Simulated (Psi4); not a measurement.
# CBrF3 (bromofluoroform): SVWN5/def2-SVP

Aim: the energy change on altering one bond length of CBrF3 (bromofluoroform) at SVWN5/def2-SVP, from 2 runs. 

Program for the calculation: Psi4 1.11.

3 further runs of the same task are left out: 3 that didn't finish.

**The experiment to reproduce.**

From NIST CCCBDB, for the gas: dipole moment 0.64 D.

The runs below are set against these values where they give the same quantity.

### 1 The molecule

CBrF3: 5 atoms, total charge 0, spin state singlet. SMILES: `FC(F)(F)Br`. The shape is that of a PBE0-D4/def2-TZVP optimisation.

Bond lengths: F1–C2 1.321 Å, C2–F3 1.321 Å, C2–F4 1.321 Å, C2–Br5 1.931 Å. Angles: F1–C2–F3 108.8°, F1–C2–F4 108.8°, F1–C2–Br5 110.1°, F3–C2–F4 108.8°, F3–C2–Br5 110.1°, F4–C2–Br5 110.1°.

### 2 Energy and gradient at SVWN5/def2-SVP

cbrf3.in

```
memory 2200 mb

molecule {
  0 1
  F
  C 1 r2
  F 2 r3 1 a3
  F 2 r4 3 a4 1 d4
  Br 2 r5 4 a5 3 d5

  r2 = 1.320815
  r3 = 1.320811
  a3 = 108.8075
  r4 = 1.320807
  a4 = 108.80662
  d4 = 118.40915
  r5 = 1.930939
  a5 = 110.12658
  d5 = -120.79546
  symmetry c1
}

set basis def2-SVP
set puream true
set e_convergence 1e-09
set d_convergence 1e-08
set scf_type pk
set dft_radial_points 99
set dft_spherical_points 590

e_tot, wfn = gradient("scf", dft_functional={"name": "SVWN5", "x_functionals": {"LDA_X": {}}, "c_functionals": {"LDA_C_VWN": {}}}, return_wfn=True)
oeprop(wfn, "QUADRUPOLE", "MULLIKEN_CHARGES", "MAYER_INDICES", title="SCF")
```

Run with:

```bash
psi4 -n 1 cbrf3.in cbrf3.out
```

cbrf3.out:

```text
Psi4 1.11 release

gradient() will perform analytic gradient computation.

   => Loading Basis Set <=

    Name: DEF2-SVP
    Role: ORBITAL
    Keyword: BASIS

         ---------------------------------------------------------
                                   SCF
                              RKS Reference
                        1 Threads,   2098 MiB Core
         ---------------------------------------------------------

  ==> Geometry <==

    Molecular point group: c1
    Full point group: C1

    Geometry (in Angstrom), charge = 0, multiplicity = 1:

       Center              X                  Y                   Z               Mass
    ------------   -----------------  -----------------  -----------------  -----------------
         F           -0.689669560356    -0.411072632410    -1.615068061185    18.998403162730
         C           -0.689669560356    -0.411072632410    -0.294253061185    12.000000000000
         F           -0.689669560356    -1.661361659874     0.131562680096    18.998403162730
         F           -1.789391959859     0.183759899637     0.131559144017    18.998403162730
         BR           0.867692698423     0.517175987036     0.370203647073    78.918337600000

  Running in c1 symmetry.

  Rotational constants: A =      0.19231  B =      0.06975  C =      0.06975 [cm^-1]
  Rotational constants: A =   5765.42198  B =   2090.97978  C =   2090.97202 [MHz]
  Nuclear repulsion =  368.321292142667971

  Charge       = 0
  Multiplicity = 1
  Electrons    = 68
  Nalpha       = 34
  Nbeta        = 34

  ==> Algorithm <==

  SCF Algorithm Type is PK.
  DIIS enabled.
  MOM disabled.
  Fractional occupation disabled.
  Guess Type is SAD.
  Energy threshold   = 1.00e-09
  Density threshold  = 1.00e-08
  Integral threshold = 1.00e-12

  ==> Primary Basis <==

  Basis Set: DEF2-SVP
    Blend: DEF2-SVP
    Number of shells: 36
    Number of basis functions: 88
    Number of Cartesian functions: 95
    Spherical Harmonics?: true
    Max angular momentum: 2

  ==> DFT Potential <==

   => LibXC <=

    Version 7.1.2

   => Composite Functional: SVWN5 <=

    Slater exchange
    Vosko, Wilk & Nusair (VWN5)

    Deriv               =              1
    GGA                 =          FALSE
    Meta                =          FALSE

    Exchange Hybrid     =          FALSE
    MP2 Hybrid          =          FALSE

   => Exchange Functionals <=

    1.0000         XC_LDA_X

   => Correlation Functionals <=

    1.0000     XC_LDA_C_VWN

   => LibXC Density Thresholds  <==

    XC_LDA_C_VWN:  1.00E-15
    XC_LDA_X:  1.00E-15

   => Molecular Quadrature <=

    Radial Scheme          =       TREUTLER
    Pruning Scheme         =           NONE
    Nuclear Scheme         =       TREUTLER

    Blocking Scheme        =         OCTREE
    BS radius alpha        =              1
    Pruning alpha          =              1
    Radial Points          =             99
    Spherical Points       =            590
    Total Points           =         273815
    Total Blocks           =           2067
    Max Points             =            256
    Max Functions          =             85
    Weights Tolerance      =       1.00E-15

  ==> Integral Setup <==

  Using in-core PK algorithm.
   Calculation information:
      Number of atoms:                   5
      Number of AO shells:              36
      Number of primitives:             78
      Number of atomic orbitals:        95
      Number of basis functions:        88

      Integral cutoff                 1.00e-12
      Number of threads:                 1

  Performing in-core PK
  Using 15338972 doubles for integral storage.
  We computed 183400 shell quartets total.
  Whereas there are 222111 unique shell quartets.

  ==> DiskJK: Disk-Based J/K Matrices <==

    J tasked:                  Yes
    K tasked:                   No
    wK tasked:                  No
    Memory [MiB]:             1444
    Schwarz Cutoff:          1E-12

  Cached 100.0% of DFT collocation blocks in 0.126 [GiB].

  Minimum eigenvalue in the overlap matrix is 9.0321623135E-03.
  Reciprocal condition number of the overlap matrix is 2.3298024639E-03.
    Using symmetric orthogonalization.

  ==> Pre-Iterations <==

  SCF Guess: Superposition of Atomic Densities via on-the-fly atomic UHF (no occupation information).

   -------------------------
    Irrep   Nso     Nmo
   -------------------------
     A         88      88
   -------------------------
    Total      88      88
   -------------------------

  ==> Iterations <==

                        Total Energy        Delta E     RMS |[F,P]|

   @RKS iter SAD: -2904.10727843727000   -2.90411e+03   0.00000e+00
   @RKS iter   1: -2905.09924740107272   -9.91969e-01   1.67200e-02 DIIS/ADIIS
   @RKS iter   2: -2904.91442736402450    1.84820e-01   1.93263e-02 DIIS/ADIIS
   @RKS iter   3: -2905.42388695910176   -5.09460e-01   3.04071e-03 DIIS/ADIIS
   @RKS iter   4: -2905.45840385388874   -3.45169e-02   6.08641e-04 DIIS/ADIIS
   @RKS iter   5: -2905.45959503038785   -1.19118e-03   1.55797e-04 DIIS/ADIIS
   @RKS iter   6: -2905.45967610369280   -8.10733e-05   5.08389e-05 DIIS
   @RKS iter   7: -2905.45968268406114   -6.58037e-06   7.14352e-06 DIIS
   @RKS iter   8: -2905.45968293156648   -2.47505e-07   9.33151e-07 DIIS
   @RKS iter   9: -2905.45968293476744   -3.20097e-09   1.61897e-07 DIIS
   @RKS iter  10: -2905.45968293488659   -1.19144e-10   1.04600e-08 DIIS
   @RKS iter  11: -2905.45968293488659    0.00000e+00   2.91042e-09 DIIS
  Energy and wave function converged.

  ==> Post-Iterations <==

   Electrons on quadrature grid:
      Ntotal   =   68.0000001277 ; deviation = 1.277e-07

    Orbital Energies [Eh]
    ---------------------

    Doubly Occupied:

       1A   -480.147262     2A    -61.718609     3A    -55.711023
       4A    -55.706474     5A    -55.706474     6A    -24.154978
       7A    -24.154822     8A    -24.154822     9A    -10.075134
      10A     -8.399313    11A     -6.302362    12A     -6.287610
      13A     -6.287610    14A     -2.525496    15A     -2.521645
      16A     -2.521645    17A     -2.510639    18A     -2.510639
      19A     -1.230990    20A     -1.133429    21A     -1.133428
      22A     -0.767803    23A     -0.638018    24A     -0.570561
      25A     -0.570561    26A     -0.535006    27A     -0.439115
      28A     -0.439113    29A     -0.405324    30A     -0.405324
      31A     -0.376665    32A     -0.359923    33A     -0.282722
      34A     -0.282722

    Virtual:

      35A     -0.063807    36A      0.086839    37A      0.086841
      38A      0.138586    39A      0.238950    40A      0.323641
      41A      0.350672    42A      0.350674    43A      0.457975
      44A      0.457975    45A      0.479180    46A      0.507644
      47A      0.507645    48A      0.540037    49A      0.619983
      50A      0.619987    51A      0.823984    52A      0.978226
      53A      0.978227    54A      1.033286    55A      1.080965
      56A      1.080969    57A      1.213065    58A      1.301595
      59A      1.301597    60A      1.386127    61A      1.484670
      62A      1.484671    63A      1.669230    64A      1.669239
      65A      1.754308    66A      1.864493    67A      1.902508
      68A      1.902520    69A      2.877125    70A      2.908917
      71A      2.908917    72A      2.920203    73A      2.920714
      74A      2.925192    75A      2.925194    76A      3.025680
      77A      3.025682    78A      3.254840    79A      3.254841
      80A      3.277516    81A      3.385187    82A      3.385191
      83A      3.413975    84A      3.413980    85A      3.564103
      86A      3.598435    87A      3.723510    88A      3.723517

    Final Occupation by Irrep:
              A
    DOCC [    34 ]
    NA   [    34 ]
    NB   [    34 ]

  @RKS Final Energy: -2905.45968293488659

   => Energetics <=

    Nuclear Repulsion Energy =            368.3212921426679713
    One-Electron Energy =               -4782.8333674412406253
    Two-Electron Energy =                1631.3366632637089424
    DFT Exchange-Correlation Energy =    -122.2842709000225909
    Empirical Dispersion Energy =           0.0000000000000000
    VV10 Nonlocal Energy =                  0.0000000000000000
    Total Energy =                      -2905.4596829348865867

Computation Completed

Properties will be evaluated at   0.000000,   0.000000,   0.000000 [a0]

Properties computed using the SCF density matrix

 Multipole Moments:

 ------------------------------------------------------------------------------------
     Multipole            Electronic (a.u.)      Nuclear  (a.u.)        Total (a.u.)
 ------------------------------------------------------------------------------------

 L = 1.  Multiply by 2.5417464519 to convert [e a0] to [Debye]
 Dipole X            :          4.3903444           -4.3224700            0.0678744
 Dipole Y            :          2.6168058           -2.5763501            0.0404557
 Dipole Z            :          1.8731589           -1.8441967            0.0289622
 Magnitude           :                                                    0.0841570

 ------------------------------------------------------------------------------------

	total time  =          5 seconds =       0.08 minutes

         ------------------------------------------------------------
                                   SCF GRAD
         ------------------------------------------------------------

  ==> Geometry <==

    Molecular point group: c1
    Full point group: C1

    Geometry (in Angstrom), charge = 0, multiplicity = 1:

       Center              X                  Y                   Z               Mass
    ------------   -----------------  -----------------  -----------------  -----------------
         F           -0.689669560356    -0.411072632410    -1.615068061185    18.998403162730
         C           -0.689669560356    -0.411072632410    -0.294253061185    12.000000000000
         F           -0.689669560356    -1.661361659874     0.131562680096    18.998403162730
         F           -1.789391959859     0.183759899637     0.131559144017    18.998403162730
         BR           0.867692698423     0.517175987036     0.370203647073    78.918337600000

  Nuclear repulsion =  368.321292142667971

  ==> Basis Set <==

  Basis Set: DEF2-SVP
    Blend: DEF2-SVP
    Number of shells: 36
    Number of basis functions: 88
    Number of Cartesian functions: 95
    Spherical Harmonics?: true
    Max angular momentum: 2

  ==> DirectJKGrad: Integral-Direct SCF Gradients <==

    Gradient:                    1
    J tasked:                  Yes
    K tasked:                   No
    wK tasked:                  No
    Integrals threads:           1
    Schwarz Cutoff:          1E-12

  ==> DFT Potential <==

   => LibXC <=

    Version 7.1.2

   => Composite Functional: SVWN5 <=

    Slater exchange
    Vosko, Wilk & Nusair (VWN5)

    Deriv               =              1
    GGA                 =          FALSE
    Meta                =          FALSE

    Exchange Hybrid     =          FALSE
    MP2 Hybrid          =          FALSE

   => Exchange Functionals <=

    1.0000         XC_LDA_X

   => Correlation Functionals <=

    1.0000     XC_LDA_C_VWN

   => LibXC Density Thresholds  <==

    XC_LDA_C_VWN:  1.00E-15
    XC_LDA_X:  1.00E-15

   => Molecular Quadrature <=

    Radial Scheme          =       TREUTLER
    Pruning Scheme         =           NONE
    Nuclear Scheme         =       TREUTLER

    Blocking Scheme        =         OCTREE
    BS radius alpha        =              1
    Pruning alpha          =              1
    Radial Points          =             99
    Spherical Points       =            590
    Total Points           =         273815
    Total Blocks           =           2067
    Max Points             =            256
    Max Functions          =             85
    Weights Tolerance      =       1.00E-15

  -Total Gradient:
     Atom            X                  Y                   Z
    ------   -----------------  -----------------  -----------------
       1       -0.001069712837    -0.000630878249    -0.003959718175
       2        0.004575829976     0.002727603277     0.001953449290
       3       -0.001066107189    -0.003974355276     0.000688105529
       4       -0.003988922123     0.000933576279     0.000685990472
       5        0.001537349968     0.000918054725     0.000656870299

	total time  =          3 seconds =       0.05 minutes

Properties will be evaluated at   0.000000,   0.000000,   0.000000 [a0]

Properties computed using the SCF density matrix

 Multipole Moments:

 ------------------------------------------------------------------------------------
     Multipole            Electronic (a.u.)      Nuclear  (a.u.)        Total (a.u.)
 ------------------------------------------------------------------------------------

 L = 1.  Multiply by 2.5417464519 to convert [e a0] to [Debye]
 Dipole X            :          4.3903444           -4.3224700            0.0678744
 Dipole Y            :          2.6168058           -2.5763501            0.0404557
 Dipole Z            :          1.8731589           -1.8441967            0.0289622
 Magnitude           :                                                    0.0841570

 L = 2.  Multiply by 1.3450342976 to convert [e a0^2] to [Debye ang]
 Quadrupole XX       :       -265.5048575          237.7755749          -27.7292827
 Quadrupole XY       :        -96.9365442           97.5313403            0.5947961
 Quadrupole XZ       :        -69.3881516           69.8139174            0.4257659
 Quadrupole YY       :       -160.6492237          132.2765554          -28.3726683
 Quadrupole YZ       :        -41.3579954           41.6117722            0.2537768
 Quadrupole ZZ       :       -132.4772509          103.9316908          -28.5455601
 Traceless XX        :        -79.2944135           79.7809678            0.4865544
 Traceless YY        :         25.5612203          -25.7180516           -0.1568313
 Traceless ZZ        :         53.7331931          -54.0629162           -0.3297231

 ------------------------------------------------------------------------------------
  Mulliken Charges: (a.u.)
   Center  Symbol    Alpha    Beta     Spin     Total
       1     F     4.54154  4.54154  0.00000 -0.08308
       2     C     2.85338  2.85338  0.00000  0.29325
       3     F     4.54154  4.54154  0.00000 -0.08308
       4     F     4.54154  4.54154  0.00000 -0.08308
       5    BR    17.52201 17.52201  0.00000 -0.04401

   Total alpha = 34.00000, Total beta = 34.00000, Total charge =  0.00000

  Mayer Bond Indices:

  Irrep: 1 Size: 5 x 5

                 1                   2                   3                   4                   5

    1     0.00000000000000     1.19073753943827     0.01832055722938     0.01832019452361     0.04258466021830
    2     1.19073753943827     0.00000000000000     1.19074207532395     1.19074428526069     1.04496024533702
    3     0.01832055722938     1.19074207532395     0.00000000000000     0.01831936976061     0.04258485503061
    4     0.01832019452361     1.19074428526069     0.01831936976061     0.00000000000000     0.04258354870483
    5     0.04258466021830     1.04496024533702     0.04258485503061     0.04258354870483     0.00000000000000

  Atomic Valences:

 #  #
 Irrep: 1
      1:    1.269962951409565
      2:    4.617184145359920
      3:    1.269966857344555
      4:    1.269967398249739
      5:    1.172713309290753

    Psi4 run time: 0:00:07.83
```

Wall time 9 s (1 thread of Intel Xeon 6975P-C (Granite Rapids), shared host); peak memory 0.48 GiB.

(Continued in part 2 of 2.)
